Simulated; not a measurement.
# Al2O3: a line through an energy map

Aim: follow the energy of Al₂O₃ (Cmc2_1, No. 36; 10 atoms in the cell) along one coordinate, engineering shear strain xy, with the other held at equal normal strain along x and y = −11.25 %.

Program: an electronic-structure code. Level of theory: DFT PBE, scalar-relativistic, plane waves, PAW. These are calculated values, not measurements.

8 further runs of the same task are left out: 8 set aside as unsound or not needed.

### Step 1. The structure to begin with

Symmetry: Cmc2_1, No. 36, orthorhombic system. Conventional cell: a = 9.747 Å, b = 5.578 Å, c = 4.989 Å, α = 90.00°, β = 90.00°, γ = 90.00°. Al (site symmetry 1) has 4 O at 1.69 to 1.82 Å as nearest neighbours. Around O (site symmetry m) lie 2 Al at 1.69 Å. O (site symmetry 1) is surrounded by 3 Al at 1.80 to 1.82 Å.

As a file:

```cif
data_structure
_symmetry_space_group_name_H-M 'Cmc2_1'
_symmetry_Int_Tables_number 36
_cell_length_a 9.7470
_cell_length_b 5.5776
_cell_length_c 4.9892
_cell_angle_alpha 90.000
_cell_angle_beta 90.000
_cell_angle_gamma 90.000
_cell_volume 271.24
loop_
_atom_site_label
_atom_site_type_symbol
_atom_site_symmetry_multiplicity
_atom_site_Wyckoff_symbol
_atom_site_fract_x
_atom_site_fract_y
_atom_site_fract_z
_atom_site_occupancy
Al1 Al 8 b 0.83163 0.84041 0.43189 1
O1 O 4 a 0.00000 0.21666 0.98621 1
O2 O 8 b 0.77765 0.88070 0.08888 1
```

It goes back to an entry of the Materials Project, which need not be the stable form.

This cell was relaxed beforehand with the same method: volume 13.56 Å³/atom, gap on the mesh 4.17 eV.

### Step 2. The scan

The energy is mapped over two homogeneous strains (x along [1 0 0], y along [0 1 0], z along [0 0 1] of the conventional cell).

The axes are (1) engineering shear strain xy: 9 values from −30.0 %; (2) equal normal strain along x and y: 9 values from −15.00 %.

Nothing else is relaxed (fractional coordinates fixed). Energies count from the relaxed crystal. Points are written as (first, second).

### Step 3. Point (−30.0 %, −11.25 %)

Contents of input.yaml:

```yaml
crystal:
  lattice:
    - [4.7435455005, -3.2060855321, 0.0]
    - [3.9069049772, 1.744037564, 0.0]
    - [0.0, 0.0, 4.9892140785]
  atoms:
    - { symbol: Al, position: [0.9912209832, 0.6720486692, 0.9318866419] }
    - { symbol: Al, position: [0.3279513308, 0.0087790168, 0.9318866419] }
    - { symbol: Al, position: [0.6720486692, 0.9912209832, 0.4318866419] }
    - { symbol: Al, position: [0.0087790168, 0.3279513308, 0.4318866419] }
    - { symbol: O, position: [0.7833406966, 0.2166593034, 0.4862095676] }
    - { symbol: O, position: [0.896951133, 0.6583411884, 0.5888785743] }
    - { symbol: O, position: [0.3416588116, 0.103048867, 0.5888785743] }
    - { symbol: O, position: [0.6583411884, 0.896951133, 0.0888785743] }
    - { symbol: O, position: [0.103048867, 0.3416588116, 0.0888785743] }
    - { symbol: O, position: [0.2166593034, 0.7833406966, 0.9862095676] }
basis:
  ecutwfc: 520.0
kpoints:
  mp_grid: { grid: [6, 6, 6] }
hamiltonian:
  xc: pbe
  pseudopotentials: { kind: paw, paw: { folder: soft_1 } }
scf:
  occupations: { method: gaussian, width: 0.05 }
output:
  forces: true
  stress: true
  eigenvalues: true
```

Started as:

```console
> dft run input.yaml --threads 4 --pin off --max-ram 8192MiB --backend cpu --events-out ev --progress --plain --runs-dir out
```

The log of the run (excerpt; [...] marks lines left out):

```text
Warning: RAYON_NUM_THREADS=4 ignored (pool sized by the plan → 4); use --threads N
[...]
Pseudopotentials: kind: paw
Pseudopotential: Al, paw, valence charge 3, recommended cutoff 420 eV (normal), <dir>
Pseudopotential: O, paw, valence charge 6, recommended cutoff 420 eV (normal), <dir>
Functional definition: PBE
[...]
Crystal: 10 atoms, lattice volume = 103.770 Å³
Basis set: ecut = 520 eV, 2787 PW (Γ), exchange–correlation on 90×64×80 points (8 copies of the dense FFT grid, shifted against one another)
Bands: 34, of which v1, the nominal top of the filled ones, is band 24 counted from 1 (23 counted from 0)
Symmetry: 2 space group operations
Space group: P21 (ITA 4), of the structure as read, at distance tolerance 4.7e-5 Å
k-points: 80 of 216 (time reversal used)
[...]
SCF iter   1: F=—  HF=-5567.228952 eV  |F-HF|=—  |Δ(HF+E_count)|=         —  Δρ=1.87e-1  dr2=3.23e1  ethr=3.10e-3  ⟨swp⟩=6.2  Hψ=13109  notcnv=0  defer=8
[...]
SCF iter  10: F=-5556.501144 eV  HF=-5556.501144 eV  |F-HF|=1.11e-8  |Δ(HF+E_count)|=   3.26e-7  Δρ=2.75e-6  dr2=6.07e-9  ethr=2.08e-10  ⟨swp⟩=10.6  Hψ=13680  notcnv=0
[...]
SCF converged after 10 iterations
Free energy (F): -5556.501144 eV
[...]
E sigma→0 (E₀):  -5556.501144 eV
Fermi energy:    7.463479 eV
[...]
--- Forces (eV/Å), atoms counted from 1 ---
  atom   1  Al     6.07730527    11.73147015    -7.91715307
  atom   2  Al    11.71796221    -8.29548188    -5.17662186
  atom   3  Al   -11.71796221     8.29548188    -5.17662186
  atom   4  Al    -6.07730527   -11.73147015    -7.91715307
  atom   5  O     12.12255584     2.35673980     1.66598873
  atom   6  O      5.67289863     2.67257738    12.03383320
  atom   7  O      0.37391464    -1.12987551    -0.60600938
  atom   8  O     -0.37391464     1.12987551    -0.60600938
[...]
--- Stress (GPa, compression-positive) ---
      116.306384      46.211627       0.000000
       46.211618      85.208998       0.000000
        0.000000       0.000000      34.692657
  P = ⅓ Tr σ = 78.7360 GPa (787.360 kbar)
--- Band table (eV; the first three rows and the last of 80) ---
[...]
```

It took 6.9 s on 4 threads of Intel Xeon Gold 6455B (Sapphire Rapids), shared host; peak memory 0.64 GiB.

That is 1273 meV/atom from the zero.

### Step 4. Variant: symmetry.detect false

input.yaml: that of step 3 with these lines changed.

```diff
@@ -16,2 +16,3 @@
     - { symbol: O, position: [0.2166593034, 0.7833406966, 0.9862095676] }
+  symmetry: { detect: false }
 basis:
@@ -27,3 +28,3 @@
   forces: true
+  eigenvalues: true
   stress: true
-  eigenvalues: true
```

Started as:

```console
> dft run input.yaml --threads 4 --pin off --max-ram 8192MiB --backend cpu --events-out ev --progress --plain --runs-dir out
```

The log of the run (excerpt; [...] marks lines left out):

```text
Warning: RAYON_NUM_THREADS=4 ignored (pool sized by the plan → 4); use --threads N
[...]
Pseudopotentials: kind: paw
Pseudopotential: Al, paw, valence charge 3, recommended cutoff 420 eV (normal), <dir>
Pseudopotential: O, paw, valence charge 6, recommended cutoff 420 eV (normal), <dir>
Functional definition: PBE
[...]
Crystal: 10 atoms, lattice volume = 103.770 Å³
Basis set: ecut = 520 eV, 2787 PW (Γ), exchange–correlation on 90×64×80 points (8 copies of the dense FFT grid, shifted against one another)
Bands: 34, of which v1, the nominal top of the filled ones, is band 24 counted from 1 (23 counted from 0)
Symmetry: 1 space group operations
k-points: 112 of 216 (time reversal used)
[...]
SCF iter   1: F=—  HF=-5567.229012 eV  |F-HF|=—  |Δ(HF+E_count)|=         —  Δρ=1.87e-1  dr2=3.23e1  ethr=3.10e-3  ⟨swp⟩=6.2  Hψ=18345  notcnv=0  defer=16
[...]
SCF iter  10: F=-5556.501144 eV  HF=-5556.501144 eV  |F-HF|=1.12e-8  |Δ(HF+E_count)|=   3.26e-7  Δρ=2.72e-6  dr2=5.98e-9  ethr=2.08e-10  ⟨swp⟩=10.5  Hψ=19007  notcnv=0
[...]
SCF converged after 10 iterations
Free energy (F): -5556.501144 eV
[...]
E sigma→0 (E₀):  -5556.501144 eV
Fermi energy:    7.463479 eV
[...]
--- Forces (eV/Å), atoms counted from 1 ---
  atom   1  Al     6.07730832    11.73147205    -7.91715518
  atom   2  Al    11.71795959    -8.29548385    -5.17662278
  atom   3  Al   -11.71796823     8.29548071    -5.17662218
  atom   4  Al    -6.07730199   -11.73146981    -7.91715223
  atom   5  O     12.12255736     2.35674047     1.66598994
  atom   6  O      5.67289854     2.67257717    12.03383321
  atom   7  O      0.37391460    -1.12987558    -0.60600932
  atom   8  O     -0.37391483     1.12987583    -0.60600972
[...]
--- Stress (GPa, compression-positive) ---
      116.306397      46.211628      -0.000001
       46.211618      85.209002       0.000001
       -0.000001       0.000001      34.692660
  P = ⅓ Tr σ = 78.7360 GPa (787.360 kbar)
--- Band table (eV; the first three rows and the last of 112) ---
[...]
```

Run time: 12 s. Hardware: 4 threads of Intel Xeon Gold 6455B (Sapphire Rapids), shared host; peak memory 0.72 GiB.

| run | ending | energy change | pressure (GPa) | gap (eV) | force (eV/Å) | cycles | time |
| --- | --- | --- | --- | --- | --- | --- | --- |
| step 3 | converged | 0 | 78.7 | 4.47 | 15.40 | 10 | 6.9 s |
| variant | converged | 0.0 meV/atom | 78.7 | 4.47 | 15.40 | 10 | 12 s |

Energy and cycle count are those of the reference, so the change (use of symmetry) left the result and the number of cycles as they were. Cost: 12 s against 6.9 s.

### Step 5. Grid point (−22.5 %, −11.25 %)

input.yaml: that of step 3 with these lines changed.

```diff
@@ -2,4 +2,4 @@
   lattice:
-    - [4.7435455005, -3.2060855321, 0.0]
-    - [3.9069049772, 1.744037564, 0.0]
+    - [4.6389654351, -3.0233295361, 0.0]
+    - [4.0114850426, 1.92679356, 0.0]
     - [0.0, 0.0, 4.9892140785]
@@ -29 +29,5 @@
   eigenvalues: true
+  write_density: true
+  write_potential: true
+  elf: true
+  volumetric_format: npy
```

Started as:

```console
> dft run input.yaml --threads 4 --pin off --max-ram 8192MiB --backend cpu --events-out ev --progress --plain --runs-dir out
```

The log of the run (excerpt; [...] marks lines left out):

```text
Warning: RAYON_NUM_THREADS=4 ignored (pool sized by the plan → 4); use --threads N
[...]
Pseudopotentials: kind: paw
Pseudopotential: Al, paw, valence charge 3, recommended cutoff 420 eV (normal), <dir>
Pseudopotential: O, paw, valence charge 6, recommended cutoff 420 eV (normal), <dir>
Functional definition: PBE
[...]
Crystal: 10 atoms, lattice volume = 105.105 Å³
Basis set: ecut = 520 eV, 2837 PW (Γ), exchange–correlation on 90×72×80 points (8 copies of the dense FFT grid, shifted against one another)
Bands: 34, of which v1, the nominal top of the filled ones, is band 24 counted from 1 (23 counted from 0)
Symmetry: 2 space group operations
Space group: P21 (ITA 4), of the structure as read, at distance tolerance 4.7e-5 Å
k-points: 80 of 216 (time reversal used)
[...]
SCF iter   1: F=—  HF=-5569.654201 eV  |F-HF|=—  |Δ(HF+E_count)|=         —  Δρ=1.81e-1  dr2=3.09e1  ethr=3.10e-3  ⟨swp⟩=6.4  Hψ=13225  notcnv=0  defer=15
[...]
SCF iter  10: F=-5559.567661 eV  HF=-5559.567661 eV  |F-HF|=1.04e-8  |Δ(HF+E_count)|=   3.18e-7  Δρ=2.59e-6  dr2=5.49e-9  ethr=1.92e-10  ⟨swp⟩=7.0  Hψ=16701  notcnv=0
[...]
SCF converged after 10 iterations
Free energy (F): -5559.567661 eV
[...]
E sigma→0 (E₀):  -5559.567661 eV
Fermi energy:    7.271319 eV
[...]
--- Forces (eV/Å), atoms counted from 1 ---
  atom   1  Al     3.04381430     8.47659885    -5.89809809
  atom   2  Al    10.17763415    -5.87559648    -4.47762108
  atom   3  Al   -10.17763415     5.87559648    -4.47762108
  atom   4  Al    -3.04381430    -8.47659885    -5.89809809
  atom   5  O      9.23785108     2.66561113     1.93804602
  atom   6  O      4.14156997     1.50718293     8.62393313
  atom   7  O      0.15962589    -1.06226830    -0.18623580
  atom   8  O     -0.15962589     1.06226830    -0.18623580
[...]
--- Stress (GPa, compression-positive) ---
      109.104749      34.255046       0.000000
       34.255033      74.354234      -0.000000
        0.000000      -0.000000      28.565542
  P = ⅓ Tr σ = 70.6748 GPa (706.748 kbar)
--- Band table (eV; the first three rows and the last of 80) ---
[...]
```

Run time: 11 s. Hardware: 4 threads of Intel Xeon Gold 6455B (Sapphire Rapids), shared host; peak memory 0.66 GiB.

Density in a lattice plane of the grid's cell (edges 5.54 and 4.99 Å, at 0.328 of the third edge), which holds Al and O.

Ten even steps from '0' (0.01 e/Å³) to '9' (7.40 e/Å³):
```
011110000000000000000000
000000000000000000000000
000000000000000000000000
000000000000000000000000
000000000000000000000000
000000000000000000000000
000000000000000001110000
000000000000000012321000
000000000000000124542100
000000000000000123432100
000000000000000011211000
000000000000000000000000
000000000000000000000000
012210000000000000000000
135531000000000000000000
259963100000000000000000
259963100000000000000000
124431000000000000000000
```
Columns run along the first of these edges and rows up along the second, over one cell in 24 and 18 even steps from the bottom left corner. Atoms in the plane (fractional): Al at (0.01, 0.43), O at (0.10, 0.09).

ELF in the same plane.

Ten even steps from ' ' (0.00) to '@' (0.84):
```
%%@@@@@@%%##++::..                        ..--**
==++****++==::..                            ..::
................                                
        ....::::::..            ......          
      ..::==++++==--..      ..::======--..      
......::--++####**==::    ..--++######**==::....
......::==**%%%%##++--..  ::++%%@@@@@@%%##==::..
    ..::++##%%%%##++--....--##@@@@@@@@@@@@**::  
      ::++**####**==::....++%%@@@@@@@@@@@@##--  
..      --==++++==--..  ..++%%@@@@@@@@@@@@##::  
        ............    ..==##%%@@@@@@@@@@##::  
  ..::--::..            ..--++##%%%%%%%%##==..  
**%%@@%%##==::            ..::==++****++--....::
@@@@@@@@@@%%**::              ....::::......::**
@@@@%%%%@@@@%%++..                        ..==%%
@@%%++++##@@@@++::                        ::**%%
@@%%**++%%@@@@++::                        ::**%%
@@@@@@@@@@@@%%==..                        ::++%%
```
Columns run along the first of these edges and rows up along the second, over one cell in 24 and 18 even steps from the bottom left corner. Atoms in the plane (fractional): Al at (0.01, 0.43), O at (0.10, 0.09).

Both are smooth fields of the valence electrons: close to the nuclei they are not physical.

Maxima of ELF outside the ion cores: 0.87 on the O–Al line, 0.7 Å from O; 0.86 in the shell around O, 0.6 Å from O; 0.86 beside O, off the lines to its neighbours, 0.7 Å from O.

That is 966 meV/atom from the zero.

### Step 6. The same system, input altered

input.yaml: that of step 5 with these lines changed.

```diff
@@ -16,4 +16,5 @@
     - { symbol: O, position: [0.2166593034, 0.7833406966, 0.9862095676] }
+  symmetry: { detect: false }
 basis:
-  ecutwfc: 520.0
+  ecutrho_ratio: 8
 kpoints:
@@ -27,7 +28,4 @@
   forces: true
+  eigenvalues: true
   stress: true
-  eigenvalues: true
-  write_density: true
-  write_potential: true
-  elf: true
-  volumetric_format: npy
+total_charge: 1
```

Started as:

```console
> dft run input.yaml --threads 4 --pin off --max-ram 8192MiB --backend cpu --events-out ev --progress --plain --runs-dir out
```

The log of the run (excerpt; [...] marks lines left out):

```text
Warning: RAYON_NUM_THREADS=4 ignored (pool sized by the plan → 4); use --threads N
[...]
Pseudopotentials: kind: paw
Pseudopotential: Al, paw, valence charge 3, recommended cutoff 420 eV (normal), <dir>
Pseudopotential: O, paw, valence charge 6, recommended cutoff 420 eV (normal), <dir>
Functional definition: PBE
[...]
Crystal: 10 atoms, lattice volume = 105.105 Å³
Basis set: ecut = 420 eV, 2065 PW (Γ), exchange–correlation on 108×90×96 points (8 copies of the dense FFT grid, shifted against one another)
Bands: 34, of which v1, the nominal top of the filled ones, is band 24 counted from 1 (23 counted from 0)
Symmetry: 1 space group operations
k-points: 112 of 216 (time reversal used)
[...]
SCF iter   1: F=—  HF=-5577.826751 eV  |F-HF|=—  |Δ(HF+E_count)|=         —  Δρ=2.16e-1  dr2=4.35e1  ethr=3.10e-3  ⟨swp⟩=6.2  Hψ=18415  notcnv=0  defer=19
[...]
SCF iter  12: F=-5563.988172 eV  HF=-5563.988172 eV  |F-HF|=3.51e-9  |Δ(HF+E_count)|=   7.76e-8  Δρ=2.43e-6  dr2=1.00e-8  ethr=2.13e-10  ⟨swp⟩=12.4  Hψ=19643  notcnv=0
[...]
SCF converged after 12 iterations
Free energy (F): -5563.988172 eV
[...]
E sigma→0 (E₀):  -5563.982952 eV
Entropy (-TS):   -0.010441 eV (-1.044 meV/atom)
Fermi energy:    4.104716 eV
[...]
--- Forces (eV/Å), atoms counted from 1 ---
  atom   1  Al     2.53405814     9.13064400    -6.09376883
  atom   2  Al    11.11019334    -6.48862223    -4.74661396
  atom   3  Al   -11.11020065     6.48862947    -4.74662836
  atom   4  Al    -2.53405690    -9.13065418    -6.09378677
  atom   5  O      9.37566201     2.36870756     2.50879106
  atom   6  O      4.23187484     1.86455065     8.45597149
  atom   7  O      0.14527942    -0.86036357    -0.12434725
  atom   8  O     -0.14527869     0.86036431    -0.12434652
[...]
--- Stress (GPa, compression-positive) ---
      115.762454      31.120458       0.000009
       31.120439      80.747018       0.000001
        0.000009       0.000001      38.727995
  P = ⅓ Tr σ = 78.4125 GPa (784.125 kbar)
--- Band table (eV; the first three rows and the last of 112) ---
[...]
```

Run time: 8.2 s. Hardware: 4 threads of Intel Xeon Gold 6455B (Sapphire Rapids), shared host; peak memory 0.69 GiB.

### Step 7. A look at that input

The run converged and reported no error. Convergence says nothing about whether the input makes sense.

In the input, total_charge is 1. The typed charge changes the electron count, so this is no longer the system that was meant.

To undo it: delete total_charge (the default then holds).

| run | ending | energy change | pressure (GPa) | gap (eV) | force (eV/Å) | cycles | time |
| --- | --- | --- | --- | --- | --- | --- | --- |
| step 5 | converged | - | 70.7 | 4.87 | 12.58 | 10 | 11 s |
| altered | converged | not comparable | 78.4 | 0.00 | 13.71 | 12 | 8.2 s |

Total energies don't compare across a change of charge; the pressure goes from 70.7 to 78.4 GPa, the Fermi level moves into a band, so no gap parts filled from empty levels (it was 4.87 eV) and the largest force goes from 12.58 to 13.71 eV/Å. The numerical grids and cutoff changed too.

### Step 8. Point (−15.0 %, −11.25 %)

input.yaml: that of step 5 with these lines changed.

```diff
@@ -2,4 +2,4 @@
   lattice:
-    - [4.6389654351, -3.0233295361, 0.0]
-    - [4.0114850426, 1.92679356, 0.0]
+    - [4.5343853697, -2.8405735401, 0.0]
+    - [4.1160651081, 2.109549556, 0.0]
     - [0.0, 0.0, 4.9892140785]
@@ -29,5 +29 @@
   eigenvalues: true
-  write_density: true
-  write_potential: true
-  elf: true
-  volumetric_format: npy
```

Started as:

```console
> dft run input.yaml --threads 4 --pin off --max-ram 8192MiB --backend cpu --events-out ev --progress --plain --runs-dir out
```

The log of the run (excerpt; [...] marks lines left out):

```text
Warning: RAYON_NUM_THREADS=4 ignored (pool sized by the plan → 4); use --threads N
[...]
Pseudopotentials: kind: paw
Pseudopotential: Al, paw, valence charge 3, recommended cutoff 420 eV (normal), <dir>
Pseudopotential: O, paw, valence charge 6, recommended cutoff 420 eV (normal), <dir>
Functional definition: PBE
[...]
Crystal: 10 atoms, lattice volume = 106.058 Å³
Basis set: ecut = 520 eV, 2875 PW (Γ), exchange–correlation on 80×72×80 points (8 copies of the dense FFT grid, shifted against one another)
Bands: 34, of which v1, the nominal top of the filled ones, is band 24 counted from 1 (23 counted from 0)
Symmetry: 2 space group operations
Space group: P21 (ITA 4), of the structure as read, at distance tolerance 4.7e-5 Å
k-points: 80 of 216 (time reversal used)
[...]
SCF iter   1: F=—  HF=-5571.329775 eV  |F-HF|=—  |Δ(HF+E_count)|=         —  Δρ=1.76e-1  dr2=2.99e1  ethr=3.10e-3  ⟨swp⟩=6.5  Hψ=13354  notcnv=0  defer=27
[...]
SCF iter  10: F=-5561.696923 eV  HF=-5561.696923 eV  |F-HF|=7.86e-9  |Δ(HF+E_count)|=   3.74e-7  Δρ=2.10e-6  dr2=3.96e-9  ethr=2.08e-10  ⟨swp⟩=11.9  Hψ=13787  notcnv=0
[...]
SCF converged after 10 iterations
Free energy (F): -5561.696923 eV
[...]
E sigma→0 (E₀):  -5561.696923 eV
Fermi energy:    7.146721 eV
[...]
--- Forces (eV/Å), atoms counted from 1 ---
  atom   1  Al     0.29882890     5.69021983    -4.58760228
  atom   2  Al     8.46081916    -3.56401628    -3.92985997
  atom   3  Al    -8.46081916     3.56401628    -3.92985997
  atom   4  Al    -0.29882890    -5.69021983    -4.58760228
  atom   5  O      6.23624759     2.94301828     2.10613954
  atom   6  O      2.89932569     0.65140179     5.98983795
  atom   7  O     -0.14761704    -0.93183576     0.42149282
  atom   8  O      0.14761704     0.93183576     0.42149282
[...]
--- Stress (GPa, compression-positive) ---
      104.014942      22.657316       0.000000
       22.657306      66.965707       0.000000
        0.000000       0.000000      24.582230
  P = ⅓ Tr σ = 65.1876 GPa (651.876 kbar)
--- Band table (eV; the first three rows and the last of 80) ---
[...]
```

It took 8 s on 4 threads of Intel Xeon Gold 6455B (Sapphire Rapids), shared host; peak memory 0.64 GiB.

That is 753 meV/atom from the zero.

[end of part 1 of 2]
